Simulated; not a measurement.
# Sc: energy and stress against strain

This session takes Sc and sets out to see how energy and stress answer to the strain pattern (1, 0, 0, 0, 0, 0).

Computed with an electronic-structure code (DFT PBEsol, scalar-relativistic, plane waves, PAW, unless a step's input says otherwise).

### Step 1. The system as given

It takes space group Fm-3m (No. 225, cubic). Conventional cell: a = 4.541 Å, b = 4.541 Å, c = 4.541 Å, α = 90.00°, β = 90.00°, γ = 90.00°. Around Sc (site symmetry m-3m) lie 12 Sc at 3.21 Å.

Coordinates:

```
CELL_PARAMETERS angstrom
0.00000 2.27050 2.27050
2.27050 0.00000 2.27050
2.27050 2.27050 0.00000
ATOMIC_POSITIONS crystal
Sc 0.00000 0.00000 0.00000
```

No relaxation comes first: the listed cell is the starting point.

### Step 2. The reference cell

Reference values: F = -2111.3325 eV; pressure 0.46 GPa; largest force 0.000 eV/Å; gap on the mesh none (metal). It was computed beforehand with the settings of the runs below.

### Step 3. The scan: energy and stress against strain

The cell is strained by ε times the Voigt pattern (1, 0, 0, 0, 0, 0) (xx, yy, zz, yz, xz, xy; engineering shear), with fractional coordinates fixed (clamped ions). The stress on the pattern is the sum of the stress components weighted by it, tension positive.

### Step 4. Point ε = -0.1500

input.yaml

```yaml
crystal:
  lattice:
    - [0.0, 2.2705, 2.2705]
    - [1.929925, 0.0, 2.2705]
    - [1.929925, 2.2705, 0.0]
  atoms:
    - { symbol: Sc, position: [0.0, 0.0, 0.0] }
basis:
  ecutwfc: 420
kpoints:
  mp_grid: { grid: [18, 18, 18] }
hamiltonian:
  xc: pbesol
scf:
  occupations: { method: gaussian, width: 0.15 }
output:
  forces: true
  stress: true
  eigenvalues: true
```

Launch:

```
> dft run input.yaml --threads 1 --pin off --max-ram 2560MiB --backend cpu --events-out ev --progress --plain --runs-dir out
```

The log of the run (excerpt; [...] marks lines left out):

```text
Warning: RAYON_NUM_THREADS=1 ignored (pool sized by the plan → 1); use --threads N
[...]
Pseudopotentials: kind: paw
Pseudopotential: Sc, paw, valence charge 11, recommended cutoff 420 eV (normal), Sc.paw
Functional definition: PBEsol
[...]
Crystal: 1 atoms, lattice volume = 19.898 Å³
Basis set: ecut = 420 eV, 379 PW (Γ), exchange–correlation on 48×40×40 points (8 copies of the dense FFT grid, shifted against one another)
Bands: 10, of which v1, the nominal top of the filled ones, is band 6 counted from 1 (5 counted from 0)
Symmetry: 16 space group operations
Space group: I4/mmm (ITA 139), of the structure as read, at distance tolerance 2.7e-5 Å
k-points: 480 of 5832
[...]
SCF iter   1: F=—  HF=-2111.178085 eV  |F-HF|=—  |Δ(HF+E_count)|=         —  Δρ=4.36e-3  dr2=1.97e-3  ethr=1.77e-3  ⟨swp⟩=4.1  Hψ=24112  notcnv=0
[...]
SCF iter   6: F=-2111.177484 eV  HF=-2111.177484 eV  |F-HF|=2.55e-11  |Δ(HF+E_count)|=   2.91e-9  Δρ=1.18e-6  dr2=6.76e-11  ethr=7.38e-11  ⟨swp⟩=2.1  Hψ=14455  notcnv=0
[...]
SCF converged after 6 iterations
Free energy (F): -2111.177484 eV
[...]
E sigma→0 (E₀):  -2111.168825 eV
Entropy (-TS):   -0.017318 eV (-17.318 meV/atom)
Fermi energy:    11.909044 eV
[...]
--- Forces (eV/Å), atoms counted from 1 ---
  atom   1  Sc     0.00000000    -0.00000000    -0.00000000
[...]
--- Stress (GPa, compression-positive) ---
       15.054190      -0.000000       0.000000
       -0.000000      10.718318       0.000000
        0.000000       0.000000      10.718318
  P = ⅓ Tr σ = 12.1636 GPa (121.636 kbar)
--- Band table (eV; the first three rows and the last of 480) ---
  k-point 0: bands = ["-36.8267", "-15.1396", "-15.1396", "-15.1337", "6.3666", "13.4883", "13.4883", "14.6114", "14.7014", "16.0077"]
[...]
```

It took 5.2 s on 1 thread of Arm Neoverse V1, shared host; peak memory 0.37 GiB.

### Step 5. At ε = 0.1125

input.yaml: that of step 4 with these lines changed.

```diff
@@ -3,4 +3,4 @@
     - [0.0, 2.2705, 2.2705]
-    - [1.929925, 0.0, 2.2705]
-    - [1.929925, 2.2705, 0.0]
+    - [2.52593125, 0.0, 2.2705]
+    - [2.52593125, 2.2705, 0.0]
   atoms:
```

Launch:

```
> dft run input.yaml --threads 1 --pin off --max-ram 2560MiB --backend cpu --events-out ev --progress --plain --runs-dir out
```

The log of the run (excerpt; [...] marks lines left out):

```text
[...]
SCF converged after 6 iterations
Free energy (F): -2111.277032 eV
[...]
E sigma→0 (E₀):  -2111.264435 eV
Entropy (-TS):   -0.025193 eV (-25.193 meV/atom)
Fermi energy:    8.594531 eV
[...]
--- Forces (eV/Å), atoms counted from 1 ---
  atom   1  Sc     0.00000000     0.00000000    -0.00000000
[...]
--- Stress (GPa, compression-positive) ---
       -6.867945      -0.000000       0.000000
       -0.000000      -3.374826      -0.000000
        0.000000       0.000000      -3.374826
  P = ⅓ Tr σ = -4.5392 GPa (-45.392 kbar)
--- Band table (eV; the first three rows and the last of 480) ---
  k-point 0: bands = ["-40.7950", "-19.3219", "-19.3219", "-19.3175", "3.5191", "9.6588", "10.3558", "10.3558", "10.9204", "11.7177"]
[...]
```

Wall time 6 s (1 thread of Arm Neoverse V1, shared host); peak memory 0.39 GiB.

### Step 6. At ε = -0.0750

input.yaml: that of step 5 with these lines changed.

```diff
@@ -3,4 +3,4 @@
     - [0.0, 2.2705, 2.2705]
-    - [2.52593125, 0.0, 2.2705]
-    - [2.52593125, 2.2705, 0.0]
+    - [2.1002125, 0.0, 2.2705]
+    - [2.1002125, 2.2705, 0.0]
   atoms:
```

Launch:

```
> dft run input.yaml --threads 1 --pin off --max-ram 2560MiB --backend cpu --events-out ev --progress --plain --runs-dir out
```

The log of the run (excerpt; [...] marks lines left out):

```text
[...]
SCF converged after 6 iterations
Free energy (F): -2111.294426 eV
[...]
E sigma→0 (E₀):  -2111.285257 eV
Entropy (-TS):   -0.018337 eV (-18.337 meV/atom)
Fermi energy:    10.777495 eV
[...]
--- Forces (eV/Å), atoms counted from 1 ---
  atom   1  Sc     0.00000000     0.00000000     0.00000000
[...]
--- Stress (GPa, compression-positive) ---
        6.733994      -0.000000       0.000000
       -0.000000       4.613209       0.000000
        0.000000      -0.000000       4.613209
  P = ⅓ Tr σ = 5.3201 GPa (53.201 kbar)
--- Band table (eV; the first three rows and the last of 480) ---
  k-point 0: bands = ["-38.1183", "-16.5249", "-16.5249", "-16.5235", "5.3586", "12.3697", "12.3697", "12.9084", "13.8044", "14.4444"]
[...]
```

It took 5.1 s on 1 thread of Arm Neoverse V1, shared host; peak memory 0.38 GiB.

### Step 7. At ε = 0.0375

input.yaml: that of step 6 with these lines changed.

```diff
@@ -3,4 +3,4 @@
     - [0.0, 2.2705, 2.2705]
-    - [2.1002125, 0.0, 2.2705]
-    - [2.1002125, 2.2705, 0.0]
+    - [2.35564375, 0.0, 2.2705]
+    - [2.35564375, 2.2705, 0.0]
   atoms:
```

Launch:

```
> dft run input.yaml --threads 1 --pin off --max-ram 2560MiB --backend cpu --events-out ev --progress --plain --runs-dir out
```

The log of the run (excerpt; [...] marks lines left out):

```text
Warning: RAYON_NUM_THREADS=1 ignored (pool sized by the plan → 1); use --threads N
[...]
[... 3 set-up lines as earlier in the session ...]
[...]
Crystal: 1 atoms, lattice volume = 24.287 Å³
Basis set: ecut = 420 eV, 491 PW (Γ), exchange–correlation on 48×48×48 points (8 copies of the dense FFT grid, shifted against one another)
Bands: 10, of which v1, the nominal top of the filled ones, is band 6 counted from 1 (5 counted from 0)
[... 1 set-up line as earlier in the session ...]
Space group: I4/mmm (ITA 139), of the structure as read, at distance tolerance 2.9e-5 Å
k-points: 480 of 5832
[...]
SCF iter   1: F=—  HF=-2111.328753 eV  |F-HF|=—  |Δ(HF+E_count)|=         —  Δρ=3.40e-3  dr2=2.16e-3  ethr=1.77e-3  ⟨swp⟩=4.2  Hψ=23983  notcnv=0
[...]
SCF iter   6: F=-2111.327624 eV  HF=-2111.327624 eV  |F-HF|=5.00e-12  |Δ(HF+E_count)|=   1.02e-9  Δρ=3.65e-7  dr2=1.40e-11  ethr=2.08e-11  ⟨swp⟩=1.5  Hψ=12785  notcnv=0
[...]
SCF converged after 6 iterations
Free energy (F): -2111.327624 eV
[...]
E sigma→0 (E₀):  -2111.316616 eV
Entropy (-TS):   -0.022015 eV (-22.015 meV/atom)
Fermi energy:    9.379988 eV
[...]
--- Forces (eV/Å), atoms counted from 1 ---
  atom   1  Sc     0.00000000    -0.00000000    -0.00000000
[...]
--- Stress (GPa, compression-positive) ---
       -2.217140      -0.000000       0.000000
       -0.000000      -1.073723       0.000000
        0.000000      -0.000000      -1.073723
  P = ⅓ Tr σ = -1.4549 GPa (-14.549 kbar)
--- Band table (eV; the first three rows and the last of 480) ---
  k-point 0: bands = ["-39.8052", "-18.2978", "-18.2978", "-18.2971", "4.1603", "10.8184", "11.0666", "11.0666", "12.2367", "12.5275"]
[...]
```

It took 5.6 s on 1 thread of Arm Neoverse V1, shared host; peak memory 0.39 GiB.

### Step 8. Point ε = 0.1500

input.yaml: that of step 7 with these lines changed.

```diff
@@ -3,4 +3,4 @@
     - [0.0, 2.2705, 2.2705]
-    - [2.35564375, 0.0, 2.2705]
-    - [2.35564375, 2.2705, 0.0]
+    - [2.611075, 0.0, 2.2705]
+    - [2.611075, 2.2705, 0.0]
   atoms:
@@ -19 +19,5 @@
   eigenvalues: true
+  write_density: true
+  write_potential: true
+  elf: true
+  volumetric_format: npy
```

Launch:

```
> dft run input.yaml --threads 1 --pin off --max-ram 2560MiB --backend cpu --events-out ev --progress --plain --runs-dir out
```

The log of the run (excerpt; [...] marks lines left out):

```text
[...]
SCF converged after 6 iterations
Free energy (F): -2111.233876 eV
[...]
E sigma→0 (E₀):  -2111.220421 eV
Entropy (-TS):   -0.026909 eV (-26.909 meV/atom)
Fermi energy:    8.236779 eV
[...]
--- Forces (eV/Å), atoms counted from 1 ---
  atom   1  Sc     0.00000000     0.00000000     0.00000000
[...]
--- Stress (GPa, compression-positive) ---
       -8.838472      -0.000000       0.000000
       -0.000000      -4.220777       0.000000
        0.000000       0.000000      -4.220777
  P = ⅓ Tr σ = -5.7600 GPa (-57.600 kbar)
--- Band table (eV; the first three rows and the last of 480) ---
  k-point 0: bands = ["-41.2536", "-19.7923", "-19.7923", "-19.7872", "3.2357", "9.1364", "10.0323", "10.0323", "10.3149", "11.3284"]
[...]
```

It took 8.3 s on 1 thread of Arm Neoverse V1, shared host; peak memory 0.4 GiB.

Axes a, b and c in the maps are those of this run's conventional cell (a, b, c = 3.211, 3.211, 5.222 Å).

Density in a lattice plane of the grid's cell (edges 3.21 and 5.22 Å, at 0.000 of the third edge), which holds Sc.

Values in e/Å³, 12 rows by 8 columns:
```
5.32 3.29 0.56 0.13 0.10 0.13 0.56 3.30
0.81 0.47 0.17 0.11 0.11 0.11 0.17 0.47
0.12 0.11 0.11 0.11 0.11 0.11 0.11 0.11
0.10 0.10 0.10 0.11 0.11 0.11 0.10 0.10
0.10 0.10 0.10 0.10 0.10 0.10 0.10 0.10
0.10 0.10 0.10 0.10 0.10 0.10 0.10 0.10
0.10 0.10 0.10 0.10 0.10 0.10 0.10 0.10
0.10 0.10 0.10 0.11 0.11 0.11 0.10 0.10
0.12 0.11 0.11 0.11 0.11 0.11 0.11 0.11
0.81 0.47 0.17 0.11 0.11 0.11 0.17 0.47
5.32 3.30 0.56 0.13 0.10 0.13 0.56 3.29
7.41 5.84 1.07 0.15 0.10 0.15 1.07 5.84
```
Columns run along the first of these edges and rows up along the second, over one cell in 8 and 12 even steps from the bottom left corner. Atoms in the plane (fractional): Sc at (0.00, 0.00).

ELF in the same plane.

Ten even steps from ' ' (0.01) to '@' (0.73):
```
==**@@%%--....::....--%%@@**
@@@@@@**::..::==::..::**@@@@
####==::..::++**++::..::==##
::......::++##%%##++::......
......--++##%%@@%%##++--....
====++**####%%%%%%####**++==
############******##########
@@@@%%##**++======++**##%%@@
@@@@%%##++==--::--==++##%%@@
@@@@%%##++--::::::--++##%%@@
@@@@%%##++==--::--==++##%%@@
@@@@%%##**++======++**##%%@@
############******##########
====++**####%%%%%%####**++==
......--++##%%@@%%##++--....
::......::++##%%##++::......
####==::..::++**++::..::==##
@@@@@@**::..::==::..::**@@@@
==**@@%%--....::....--%%@@**
  --%%@@==..........==@@%%--
```
Columns run along the first of these edges and rows up along the second, over one cell in 14 and 20 even steps from the bottom left corner. Atoms in the plane (fractional): Sc at (0.00, 0.00).

Both are smooth fields of the valence electrons: close to the nuclei they are not physical.

Maxima of ELF outside the ion cores: 0.73 between the atoms, 2.3 Å from Sc.

[end of part 1 of 2]
